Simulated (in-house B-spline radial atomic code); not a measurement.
# Fr³⁰⁺: excited configurations

Aim: the energies of several excited configurations of Fr³⁰⁺ above a reference configuration, each from its own self-consistent run.

The numbers are computed with in-house B-spline radial atomic code version 1 (Dirac-Hartree-Fock, average of configuration, Fermi nucleus, basis-set limit), except any that are marked as measured or tabulated.

## (1) The system

| Quantity | Value |
| --- | --- |
| element | francium (Z = 87) |
| charge | +30 |
| electrons | 57 |
| configuration | [Kr] 4d10 4f11 |
| Hamiltonian | Dirac-Coulomb |
| nucleus | Fermi, rms radius 5.695 fm |

The outer shells:

[Kr] 4d10 4f11
```
[Kr] core
4d [↑↓][↑↓][↑↓][↑↓][↑↓]
4f [↑↓][↑↓][↑↓][↑↓][↑ ][↑ ][↑ ]
```

The boxes only draw the lowest term's filling; these runs average over all states of the configuration.

The run's settings:

```ini
Z = 87
electrons = 57.0
configuration = [Kr] 4d10 4f11
hamiltonian = dirac
method = hf
spin_polarised = False
nucleus = fermi
rms_radius = 5.6951
mass_number = 223
atomic_mass = 223.019734241
speed_of_light = 137.035999084
```

From the earlier run of the reference: total energy -23879.800954 hartree. Levels, eight at most:

```
orbital  occupation  energy (eV)  <r> (bohr)
  3d5/2           6     -3962.40      0.1500
  4s1/2           2     -2050.86      0.3442
  4p1/2           2     -1903.24      0.3428
  4p3/2           4     -1722.74      0.3732
  4d3/2           4     -1483.63      0.3690
  4d5/2           6     -1448.81      0.3783
  4f5/2     4.71429     -1144.64      0.3614
  4f7/2     6.28571     -1135.76      0.3657
```

## (2) Configuration [Kr] 4d10 4f10 8g1

Changes to the settings of step 1:

```diff
@@ -2,3 +2,3 @@
 electrons = 57.0
-configuration = [Kr] 4d10 4f11
+configuration = [Kr] 4d10 4f10 8g1
 hamiltonian = dirac
```

Main fields of the result record, rounded:

```text
{
  "status": "converged",
  "scf [iteration, energy, orbital gradient]": [
    [1, -23693.0516018, 5.48],
    [2, -23826.5782695, 1.75],
    [3, -23843.6240618, 0.613],
    [4, -23845.6106428, 0.21],
    [5, -23845.8170183, 0.0686],
    [6, -23845.8486929, 0.00286],
    [7, -23845.8487269, 0.000104],
    [8, -23845.8487269, 3.74e-06],
    [9, -23845.8487269, 1.96e-07]
  ],
  "energy [hartree]": {"total": -23845.8487269, "kinetic": 28441.8327067, "nuclear": -58799.3325013, "coulomb": 6892.70447326, "exact_exchange": -381.053405563},
  "breit [hartree]": {"gaunt": 33.95009, "retardation": -3.579743, "frequency_dependence": -0.7568657},
  "qed [hartree]": {"self_energy": 26.67471, "uehling": -6.128269, "wichmann_kroll": 0.3050452},
  "recoil [hartree]": 0.03460743,
  "total_with_corrections [hartree]": -23795.3491587,
  "orbitals [hartree, bohr; first row names the columns]": [
    ["name", "occ", "eps", "<r>"],
    ["1s1/2", 2.0, -3779.2981, 0.014802],
    ["2s1/2", 2.0, -726.90839, 0.061443],
    ["2p1/2", 2.0, -699.98256, 0.050166],
    ["2p3/2", 4.0, -592.87181, 0.059677],
    ["3s1/2", 2.0, -208.90802, 0.1593],
    ["3p1/2", 2.0, -196.78254, 0.15026],
    ["3p3/2", 4.0, -172.07942, 0.16721],
    ["3d3/2", 4.0, -152.73504, 0.14485],
    ["3d5/2", 6.0, -147.62623, 0.14993],
    ["4s1/2", 2.0, -77.058106, 0.34297],
    ["4p1/2", 2.0, -71.626317, 0.34144],
    ["4p3/2", 4.0, -64.923307, 0.37137],
    ["4d3/2", 4.0, -56.12502, 0.36658],
    ["4d5/2", 6.0, -54.826683, 0.37572],
    ["4f5/2", 4.2857, -43.753113, 0.35735],
    ["4f7/2", 5.7143, -43.419267, 0.36152],
    ["8g7/2", 0.44444, -7.7928051, 2.6458],
    ["8g9/2", 0.55556, -7.7883097, 2.648]
  ],
  "sum_r [bohr^k]": {"-1": 675.9485, "1": 16.07777, "2": 12.71724},
  "energy_minus_base [hartree]": 33.9522269,
  "energy_minus_base_with_corrections [hartree]": 33.947867
}
```

Wall time 1.3 s (1 thread, shared host).

energy_minus_base is the energy less that of the reference run.

Radial density 4πr²n(r) and radial functions P(r) = rR(r):

```csv
r (bohr),4πr²n,4f7/2,8g9/2
0.00175,35.65,0.0000,0.0000
0.00275,60.30,0.0000,0.0000
0.00432,92.33,0.0000,0.0000
0.00678,121.6,0.0001,0.0000
0.0106,130.5,0.0003,0.0000
0.0167,117.4,0.0017,0.0000
0.0263,125.6,0.0084,0.0000
0.0412,163.1,0.0371,0.0003
0.0647,144.0,0.1431,0.0021
0.102,144.0,0.4527,0.0120
0.160,135.6,1.0592,0.0553
0.251,88.55,1.6776,0.1897
0.394,84.15,1.5739,0.4154
0.618,13.28,0.7187,0.3089
0.971,0.3873,0.1066,-0.4626
1.52,0.1090,0.0027,0.3288
2.39,0.07002,0.0000,-0.2631
3.76,0.2287,0.0000,-0.4788
5.90,5.199e-05,0.0000,-0.0072
9.27,4.074e-10,0.0000,0.0000
```

Clear maxima of the radial density (full grid of the record): 0.011, 0.041, 0.13, 0.31, 1.9, 3.0 bohr.

## (3) [Kr] 4d9 4f11 8s1

Changes to the settings of step 2:

```diff
@@ -2,3 +2,3 @@
 electrons = 57.0
-configuration = [Kr] 4d10 4f10 8g1
+configuration = [Kr] 4d9 4f11 8s1
 hamiltonian = dirac
```

Main fields:

```text
{
  "status": "converged",
  "scf [iteration, energy, orbital gradient]": [
    [1, -23680.3448544, 5.51],
    [2, -23816.2651854, 2.0],
    [3, -23834.5948562, 0.646],
    [4, -23836.6904541, 0.214],
    [5, -23836.9009503, 0.0776],
    [6, -23836.9349716, 0.00363],
    [7, -23836.9350268, 0.000113],
    [8, -23836.9350269, 3.61e-06],
    [9, -23836.9350269, 2.06e-07]
  ],
  "energy [hartree]": {"total": -23836.9350269, "kinetic": 28432.7084427, "nuclear": -58785.2150992, "coulomb": 6895.33133003, "exact_exchange": -379.759700407},
  "breit [hartree]": {"gaunt": 33.91155, "retardation": -3.57367, "frequency_dependence": -0.756609},
  "qed [hartree]": {"self_energy": 26.67971, "uehling": -6.129744, "wichmann_kroll": 0.3051155},
  "recoil [hartree]": 0.03460492,
  "total_with_corrections [hartree]": -23786.4640707,
  "orbitals [hartree, bohr; first row names the columns]": [
    ["name", "occ", "eps", "<r>"],
    ["1s1/2", 2.0, -3779.4886, 0.014802],
    ["2s1/2", 2.0, -727.01869, 0.061435],
    ["2p1/2", 2.0, -700.11558, 0.050159],
    ["2p3/2", 4.0, -592.97984, 0.059667],
    ["3s1/2", 2.0, -208.79813, 0.15927],
    ["3p1/2", 2.0, -196.68614, 0.15022],
    ["3p3/2", 4.0, -171.96813, 0.16717],
    ["3d3/2", 4.0, -152.64869, 0.14498],
    ["3d5/2", 6.0, -147.53265, 0.15008],
    ["4s1/2", 2.0, -76.91005, 0.34306],
    ["4p1/2", 2.0, -71.455624, 0.34156],
    ["4p3/2", 4.0, -64.762934, 0.37156],
    ["4d3/2", 3.6, -56.063073, 0.36653],
    ["4d5/2", 5.4, -54.768319, 0.37564],
    ["4f5/2", 4.7143, -43.593533, 0.35776],
    ["4f7/2", 6.2857, -43.26118, 0.36193],
    ["8s1/2", 1.0, -10.767748, 2.1672]
  ],
  "sum_r [bohr^k]": {"-1": 675.7863, "1": 15.5918, "2": 9.981925},
  "energy_minus_base [hartree]": 42.8659269,
  "energy_minus_base_with_corrections [hartree]": 42.832955
}
```

Wall time 0.97 s (1 thread, shared host).

## (4) Run with [Kr] 4d9 4f11 8d1

Changes to the settings of step 3:

```diff
@@ -2,3 +2,3 @@
 electrons = 57.0
-configuration = [Kr] 4d9 4f11 8s1
+configuration = [Kr] 4d9 4f11 8d1
 hamiltonian = dirac
```

Main fields:

```text
{
  "status": "converged",
  "scf [iteration, energy, orbital gradient]": [
    [1, -23678.8900566, 5.5],
    [2, -23814.6133042, 2.03],
    [3, -23833.1383298, 0.653],
    [4, -23835.2480297, 0.213],
    [5, -23835.4578924, 0.0787],
    [6, -23835.492352, 0.00362],
    [7, -23835.4924111, 0.00012],
    [8, -23835.4924111, 3.8e-06],
    [9, -23835.4924111, 2.17e-07]
  ],
  "energy [hartree]": {"total": -23835.4924111, "kinetic": 28430.1285753, "nuclear": -58778.7875123, "coulomb": 6892.91268866, "exact_exchange": -379.746162753},
  "breit [hartree]": {"gaunt": 33.90931, "retardation": -3.573589, "frequency_dependence": -0.7566985},
  "qed [hartree]": {"self_energy": 26.6744, "uehling": -6.128522, "wichmann_kroll": 0.3050576},
  "recoil [hartree]": 0.03459636,
  "total_with_corrections [hartree]": -23785.0278563,
  "orbitals [hartree, bohr; first row names the columns]": [
    ["name", "occ", "eps", "<r>"],
    ["1s1/2", 2.0, -3779.5394, 0.014802],
    ["2s1/2", 2.0, -727.05765, 0.061435],
    ["2p1/2", 2.0, -700.15798, 0.050159],
    ["2p3/2", 4.0, -593.02124, 0.059667],
    ["3s1/2", 2.0, -208.83741, 0.15927],
    ["3p1/2", 2.0, -196.72779, 0.15022],
    ["3p3/2", 4.0, -172.01015, 0.16718],
    ["3d3/2", 4.0, -152.69091, 0.14498],
    ["3d5/2", 6.0, -147.57498, 0.15008],
    ["4s1/2", 2.0, -76.950068, 0.34308],
    ["4p1/2", 2.0, -71.498737, 0.34156],
    ["4p3/2", 4.0, -64.806008, 0.37156],
    ["4d3/2", 3.6, -56.107467, 0.36653],
    ["4d5/2", 5.4, -54.8127, 0.37564],
    ["4f5/2", 4.7143, -43.637549, 0.35776],
    ["4f7/2", 6.2857, -43.305204, 0.36193],
    ["8d3/2", 0.4, -9.3696736, 2.3963],
    ["8d5/2", 0.6, -9.2954339, 2.416]
  ],
  "sum_r [bohr^k]": {"-1": 675.7124, "1": 15.83269, "2": 11.24331},
  "energy_minus_base [hartree]": 44.3085427,
  "energy_minus_base_with_corrections [hartree]": 44.2691694
}
```

Wall time 1 s (1 thread, shared host).

## (5) Configuration [Kr] 4d10 4f10 8d1

Changes to the settings of step 4:

```diff
@@ -2,3 +2,3 @@
 electrons = 57.0
-configuration = [Kr] 4d9 4f11 8d1
+configuration = [Kr] 4d10 4f10 8d1
 hamiltonian = dirac
```

Main fields:

```text
{
  "status": "converged",
  "scf [iteration, energy, orbital gradient]": [
    [1, -23694.8218065, 5.48],
    [2, -23827.6701318, 1.77],
    [3, -23845.1348381, 0.62],
    [4, -23847.1477591, 0.211],
    [5, -23847.3524285, 0.0688],
    [6, -23847.3849386, 0.00292],
    [7, -23847.3849733, 0.000102],
    [8, -23847.3849734, 3.57e-06],
    [9, -23847.3849734, 1.86e-07]
  ],
  "energy [hartree]": {"total": -23847.3849734, "kinetic": 28443.4483835, "nuclear": -58804.3893739, "coulomb": 6894.6062439, "exact_exchange": -381.050226835},
  "breit [hartree]": {"gaunt": 33.95346, "retardation": -3.580314, "frequency_dependence": -0.7568615},
  "qed [hartree]": {"self_energy": 26.67463, "uehling": -6.128237, "wichmann_kroll": 0.3050436},
  "recoil [hartree]": 0.03460718,
  "total_with_corrections [hartree]": -23796.8826517,
  "orbitals [hartree, bohr; first row names the columns]": [
    ["name", "occ", "eps", "<r>"],
    ["1s1/2", 2.0, -3779.2392, 0.014802],
    ["2s1/2", 2.0, -726.85406, 0.061443],
    ["2p1/2", 2.0, -699.92679, 0.050167],
    ["2p3/2", 4.0, -592.81747, 0.059678],
    ["3s1/2", 2.0, -208.87045, 0.15931],
    ["3p1/2", 2.0, -196.74358, 0.15026],
    ["3p3/2", 4.0, -172.04294, 0.16722],
    ["3d3/2", 4.0, -152.69538, 0.14485],
    ["3d5/2", 6.0, -147.58736, 0.14994],
    ["4s1/2", 2.0, -77.035117, 0.34298],
    ["4p1/2", 2.0, -71.603072, 0.34145],
    ["4p3/2", 4.0, -64.900467, 0.37138],
    ["4d3/2", 4.0, -56.10197, 0.36659],
    ["4d5/2", 6.0, -54.803786, 0.37572],
    ["4f5/2", 4.2857, -43.728503, 0.35737],
    ["4f7/2", 5.7143, -43.394793, 0.36154],
    ["8d3/2", 0.4, -9.3711501, 2.3959],
    ["8d5/2", 0.6, -9.296908, 2.4157]
  ],
  "sum_r [bohr^k]": {"-1": 676.0067, "1": 15.83902, "2": 11.24576},
  "energy_minus_base [hartree]": 32.4159804,
  "energy_minus_base_with_corrections [hartree]": 32.414374
}
```

It took 1 s on 1 thread, shared host.

## (6) Run with [Kr] 4d10 4f10 5p1

Changes to the settings of step 5:

```diff
@@ -2,3 +2,3 @@
 electrons = 57.0
-configuration = [Kr] 4d10 4f10 8d1
+configuration = [Kr] 4d10 4f10 5p1
 hamiltonian = dirac
```

Main fields:

```text
{
  "status": "converged",
  "scf [iteration, energy, orbital gradient]": [
    [1, -23720.0767198, 5.52],
    [2, -23850.3905237, 1.95],
    [3, -23868.4648881, 0.673],
    [4, -23870.5054508, 0.225],
    [5, -23870.7068254, 0.0729],
    [6, -23870.7400967, 0.00316],
    [7, -23870.7401341, 9.56e-05],
    [8, -23870.7401341, 2.5e-06],
    [9, -23870.7401341, 1.67e-07]
  ],
  "energy [hartree]": {"total": -23870.7401341, "kinetic": 28469.691822, "nuclear": -58910.4214019, "coulomb": 6951.54744141, "exact_exchange": -381.55799562},
  "breit [hartree]": {"gaunt": 33.99152, "retardation": -3.586192, "frequency_dependence": -0.7583789},
  "qed [hartree]": {"self_energy": 26.67821, "uehling": -6.128433, "wichmann_kroll": 0.3050589},
  "recoil [hartree]": 0.03462385,
  "total_with_corrections [hartree]": -23820.2037253,
  "orbitals [hartree, bohr; first row names the columns]": [
    ["name", "occ", "eps", "<r>"],
    ["1s1/2", 2.0, -3778.0464, 0.014802],
    ["2s1/2", 2.0, -725.74567, 0.061446],
    ["2p1/2", 2.0, -698.80671, 0.050169],
    ["2p3/2", 4.0, -591.70974, 0.05968],
    ["3s1/2", 2.0, -207.8345, 0.15933],
    ["3p1/2", 2.0, -195.70654, 0.15028],
    ["3p3/2", 4.0, -171.01336, 0.16724],
    ["3d3/2", 4.0, -151.64833, 0.14489],
    ["3d5/2", 6.0, -146.54289, 0.14997],
    ["4s1/2", 2.0, -76.087063, 0.34319],
    ["4p1/2", 2.0, -70.658888, 0.34169],
    ["4p3/2", 4.0, -63.969236, 0.37177],
    ["4d3/2", 4.0, -55.156873, 0.36721],
    ["4d5/2", 6.0, -53.862451, 0.37638],
    ["4f5/2", 4.2857, -42.77648, 0.35834],
    ["4f7/2", 5.7143, -42.444091, 0.36253],
    ["5p1/2", 0.33333, -34.092554, 0.66811],
    ["5p3/2", 0.66667, -31.991059, 0.71369]
  ],
  "sum_r [bohr^k]": {"-1": 677.2254, "1": 14.14895, "2": 5.32348},
  "energy_minus_base [hartree]": 9.06081967,
  "energy_minus_base_with_corrections [hartree]": 9.09330037
}
```

It took 0.93 s on 1 thread, shared host.

## (7) The excitation energies

| net move | configuration | energy above the reference (eV) | with Breit, QED, recoil (eV) | largest <r> (bohr) |
| --- | --- | --- | --- | --- |
| 4f → 5p | [Kr] 4d10 4f10 5p1 | 246.56 | 247.44 | 0.714 |
| 4f → 8d | [Kr] 4d10 4f10 8d1 | 882.08 | 882.04 | 2.42 |
| 4f → 8g | [Kr] 4d10 4f10 8g1 | 923.89 | 923.77 | 2.65 |
| 4d → 8s | [Kr] 4d9 4f11 8s1 | 1166.44 | 1165.54 | 2.17 |
| 4d → 8d | [Kr] 4d9 4f11 8d1 | 1205.70 | 1204.63 | 2.42 |

Quantum defects of the promoted electron, δ = n − ζ/√(−2ε) with ζ = 31 and ε its orbital energy in hartree:

| promotion | δ |
| --- | --- |
| 4f → 5p | 1.166 |
| 4f → 8d | 0.822 |
| 4f → 8g | 0.146 |
| 4d → 8s | 1.320 |
| 4d → 8d | 0.822 |

**Reading.** The energies run from 246.56 eV (4f → 5p) to 1205.70 eV (4d → 8d). 2 of them lie above the ionisation threshold that Koopmans' theorem gives (1135.76 eV), where such states can decay by emitting an electron. The defect is largest for 8s (1.32) and least for 8g (0.15): low angular momentum penetrates the core, high angular momentum stays outside it. Two partly filled shells share a symmetry and can mix in the average, which may lower the energy, for: 4d → 8d. These are averages over configurations, without correlation, not spectroscopic levels.
